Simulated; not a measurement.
**SrCl2: stress in a strained cell**

SrCl2 is deformed so: equal xx and yy strain of -1 %. What stress and forces result, by LAPW, PAW and all-electron datasets made for the crystal?

Method: DFT LDA, scalar-relativistic.

**1. The starting structure**

The structure is cubic, space group Fm-3m (No. 225). The conventional cell has a = 6.971 Å, b = 6.971 Å, c = 6.971 Å, α = 90.00°, β = 90.00°, γ = 90.00°. Around Sr (site symmetry m-3m) lie 8 Cl at 3.02 Å. Cl (site symmetry -43m) has 4 Sr at 3.02 Å as nearest neighbours.

Structure file:

```cif
data_structure
_symmetry_space_group_name_H-M 'P 1'
_symmetry_Int_Tables_number 1
_cell_length_a 4.9292
_cell_length_b 4.9292
_cell_length_c 4.9292
_cell_angle_alpha 60.000
_cell_angle_beta 60.000
_cell_angle_gamma 60.000
_cell_volume 84.69
loop_
_atom_site_label
_atom_site_type_symbol
_atom_site_fract_x
_atom_site_fract_y
_atom_site_fract_z
_atom_site_occupancy
Sr1 Sr 0.00000 0.00000 0.00000 1
Cl1 Cl 0.25000 0.25000 0.25000 1
Cl2 Cl 0.75000 0.75000 0.75000 1
```

Atoms are numbered in the order of the input: Sr1, Cl2, Cl3.

**2. After the deformation**

Space group Fm-3m before, I4/mmm after.

**3. Full-potential LAPW**

The input, input.yaml:

```yaml
crystal:
  lattice:
    - [0.0, 3.450645, 3.4855]
    - [3.450645, 0.0, 3.4855]
    - [3.450645, 3.450645, 0.0]
  atoms:
    - { symbol: Sr, position: [0.0, 0.0, 0.0] }
    - { symbol: Cl, position: [0.25, 0.25, 0.25] }
    - { symbol: Cl, position: [0.75, 0.75, 0.75] }
kpoints:
  mp_grid: { grid: [8, 8, 8] }
  band_path:
    path:
      - [0.0, 0.0, 0.0]
      - [0.0, 0.5, 0.5]
      - [0.25, 0.75, 0.5]
      - [0.0, 0.5, 0.0]
      - [0.0, 0.0, 0.0]
      - [0.5, 0.5, 0.0]
      - [0.3725125, 0.6274875, 0.0]
      - [-0.3725125, 0.3725125, 0.0]
      - [0.0, 0.0, 0.0]
    npoints: 5
scf:
  occupations: { method: fermi_dirac, width: 0.01 }
hamiltonian:
  xc: lda
  pseudopotentials: { kind: all_electron, lapw: { basis_error: 0.001 } }
output:
  forces: true
  stress: true
  eigenvalues: true
```

The run is started by

```console
$ dft run input.yaml --threads 1 --pin off --max-ram 4096MiB --backend cpu --events-out ev --progress --plain --runs-dir out
```

The log of the run:

```text
LAPW: plane waves up to 6.427 Å⁻¹, error target 1.0e-3 eV per atom; small_component_spin mean_spin; Cl in spheres of 1.457 Å, 15 of its electrons in bands, Dirac shells []; Sr in spheres of 1.541 Å, 26 of its electrons in bands, Dirac shells []
Engine: dft
Pseudopotentials: kind: all_electron
Pseudopotential: Sr, LAPW, valence charge 26, Koelling and Harmon's equation, gaussian nucleus
Pseudopotential: Cl, LAPW, valence charge 15, Koelling and Harmon's equation, gaussian nucleus
Functional definition: SPW92
  exchange = slater_x
  correlation = pw_c
Crystal: 3 atoms, lattice volume = 83.003 Å³
Basis set: ecut = 157.37520686419745 eV, 339 PW (Γ), FFT grids on a1−a2, a2, a3, exchange–correlation at level 2
Bands: 34, of which v1, the nominal top of the filled ones, is band 28 counted from 1 (27 counted from 0)
Symmetry: 16 space group operations
Space group: I4/mmm (ITA 139), of the structure as read, at distance tolerance 4.4e-5 Å
k-points: 59 of 512
Non-local potential: Sr, projectors of the file, none
Non-local potential: Cl, projectors of the file, none
Initial density: superposition of atomic densities (chi_scale 0.1, normalization cell, long waves kept (reshape's long-wave potential 0.00 eV rms))
Initial wavefunctions: plane waves of lowest kinetic energy (no species holds an atomic orbital)
Functional: x = slater, c = lda
iter 1 solved again at ethr=9.78e-4 eV; its pass at ethr=1.00e-1 eV (dr2=5.48e-1 eV) is discarded
SCF iter   1: F=—  HF=-111472.616558 eV  |F-HF|=—  |Δ(HF+E_count)|=         —  Δρ=1.85e-2  dr2=5.47e-1  ethr=9.78e-4  ⟨swp⟩=2.2  Hψ=12076  notcnv=0
preconditioner: auto → none  [insulator: Δε(μ)=5.569 eV  Ē_g=14.780 eV  σ=0.010 eV  W_gap=1.00  n_scr=14 (ndim 8)  ℏωp=19.1 eV  f_vac=0.112  D(μ)=0.00/eV (n_scr^D=0)  ε∞_Penn≈2.7]
iter 2 solved again at ethr=5.89e-5 eV; its pass at ethr=9.77e-4 eV (dr2=3.30e-2 eV) is discarded
SCF iter   2: F=—  HF=-111472.324832 eV  |F-HF|=—  |Δ(HF+E_count)|=   2.92e-1  Δρ=4.76e-3  dr2=3.30e-2  ethr=5.89e-5  ⟨swp⟩=2.0  Hψ=10970  notcnv=0
SCF iter   3: F=—  HF=-111472.313782 eV  |F-HF|=—  |Δ(HF+E_count)|=         —  Δρ=2.78e-3  dr2=1.21e-2  ethr=5.89e-5  ⟨swp⟩=3.0  Hψ=6572  notcnv=0
the basis was enlarged: its passes take 37.6 KiB over the memory plan, 1 of 1 planned eigensolver slots
SCF iter   4: F=—  HF=-111472.314013 eV  |F-HF|=—  |Δ(HF+E_count)|=   2.31e-4  Δρ=1.51e-4  dr2=2.19e-5  ethr=2.17e-5  ⟨swp⟩=2.2  Hψ=6386  notcnv=0
SCF iter   5: F=—  HF=-111472.314024 eV  |F-HF|=—  |Δ(HF+E_count)|=   1.13e-5  Δρ=4.20e-5  dr2=1.38e-6  ethr=3.90e-8  ⟨swp⟩=2.9  Hψ=6207  notcnv=0
SCF iter   6: F=-111472.314025 eV  HF=-111472.314025 eV  |F-HF|=2.82e-8  |Δ(HF+E_count)|=   5.26e-7  Δρ=7.11e-6  dr2=3.27e-8  ethr=2.47e-9  ⟨swp⟩=2.9  Hψ=6100  notcnv=0
SCF 1 converged in 6 iterations: F = -111472.314025 eV  dr2 = 3.27e-8
NSCF: frozen V_eff on 41 k-points
SCF converged after 6 iterations
Free energy (F): -111472.314025 eV
Harris-Foulkes:  -111472.314025 eV  (|F-HF|=2.82e-8)
Internal energy: -111472.314025 eV  (E = F + TS)
E sigma→0 (E₀):  -111472.314025 eV
Fermi energy:    6.507727 eV
--- Per-component energies (eV) ---
  E_band       = -5843.466337
  E_kinetic    = 114114.744173
  E_xc         = -4225.625025
  E_electrostatic = -221361.433173  (all electrons and nuclei)
  E_smearing   = -0.000000  (= −TS)
  E_closure    = 0.000000  (closes the sum)
  E_atoms      = -111458.265175  (free atoms, spherical and without spin; not in F)
  Σ components = -111472.314025   (vs F -111472.314025, Δ=0.00e0)
  Basis errors (estimates in eV, not in F): energy 3.8e-4 per atom: plane waves 3.4e-4 (2.0e-4 summed), levels above the bands 3.1e-266, relativity 1.9e-9, radial functions 3.6e-5, core shells 4.6e-7; eigenvalues (radial functions only) 3.0e-6; not estimated: angular momenta, meshes, grids; target (lapw.basis_error) 1.0e-3; muffin-tin radii Cl 1.457 Å, Sr 1.541 Å
--- Forces (eV/Å), atoms counted from 1 ---
  atom   1  Sr    -0.00000000    -0.00000000    -0.00000000
  atom   2  Cl     0.00000000    -0.00000000    -0.00000000
  atom   3  Cl    -0.00000000    -0.00000000     0.00000000
  max |Σ_I F_I| component: 8.67e-19 eV/Å
--- Stress (GPa, compression-positive) ---
       -1.940167       0.000000      -0.000000
        0.000000      -1.940167      -0.000000
       -0.000000      -0.000000      -2.459381
  P = ⅓ Tr σ = -2.1132 GPa (-21.132 kbar)
--- Band table (eV; the first three rows and the last of 59) ---
  k-point 0: bands = ["-243.3041", "-243.3041", "-243.3036", "-238.8367", "-238.8367", "-178.7172", "-178.7172", "-178.7148", "-178.7148", "-178.7148", "-178.7148", "-115.8725", "-115.8720", "-115.8698", "-115.8694", "-115.8694", "-28.6439", "-10.6845", "-10.6845", "-10.6828", "-9.3117", "-8.3853", "1.7386", "1.7386", "1.7700", "3.6055", "3.6845", "3.6845", "8.9749", "9.7998", "9.8678", "12.6518", "12.6969", "12.6969"]
  k-point 1: bands = ["-243.3041", "-243.3041", "-243.3036", "-238.8367", "-238.8367", "-178.7172", "-178.7172", "-178.7148", "-178.7148", "-178.7148", "-178.7148", "-115.8725", "-115.8720", "-115.8698", "-115.8694", "-115.8694", "-28.6433", "-10.7541", "-10.6869", "-10.6859", "-9.2011", "-8.4228", "1.8012", "1.8159", "1.8706", "3.4386", "3.5509", "3.5877", "9.3462", "9.9398", "9.9995", "12.0090", "12.6138", "12.6252"]
  k-point 2: bands = ["-243.3041", "-243.3041", "-243.3036", "-238.8367", "-238.8367", "-178.7172", "-178.7172", "-178.7148", "-178.7148", "-178.7148", "-178.7148", "-115.8725", "-115.8720", "-115.8698", "-115.8694", "-115.8694", "-28.6419", "-10.8897", "-10.6926", "-10.6920", "-8.9881", "-8.4873", "1.9724", "1.9824", "2.1449", "3.0125", "3.3132", "3.3477", "10.1153", "10.2497", "10.2688", "11.5552", "12.5255", "12.5264"]
  k-point 58: bands = ["-243.3041", "-243.3041", "-243.3036", "-238.8367", "-238.8367", "-178.7172", "-178.7172", "-178.7148", "-178.7148", "-178.7148", "-178.7148", "-115.8725", "-115.8720", "-115.8698", "-115.8694", "-115.8694", "-28.6387", "-11.1129", "-10.7238", "-10.7238", "-8.7009", "-8.4356", "1.0684", "2.0355", "2.0355", "3.5983", "3.5983", "3.9709", "9.1546", "10.8442", "11.4610", "11.8954", "11.8954", "12.3833"]
```

It took 22 s on 1 thread of Arm Neoverse V1, shared host; peak memory 0.37 GiB.

Read from it: pressure -2.11 GPa; gap 4.94 eV, indirect from X to Γ.

(Continued in part 2 of 2.)
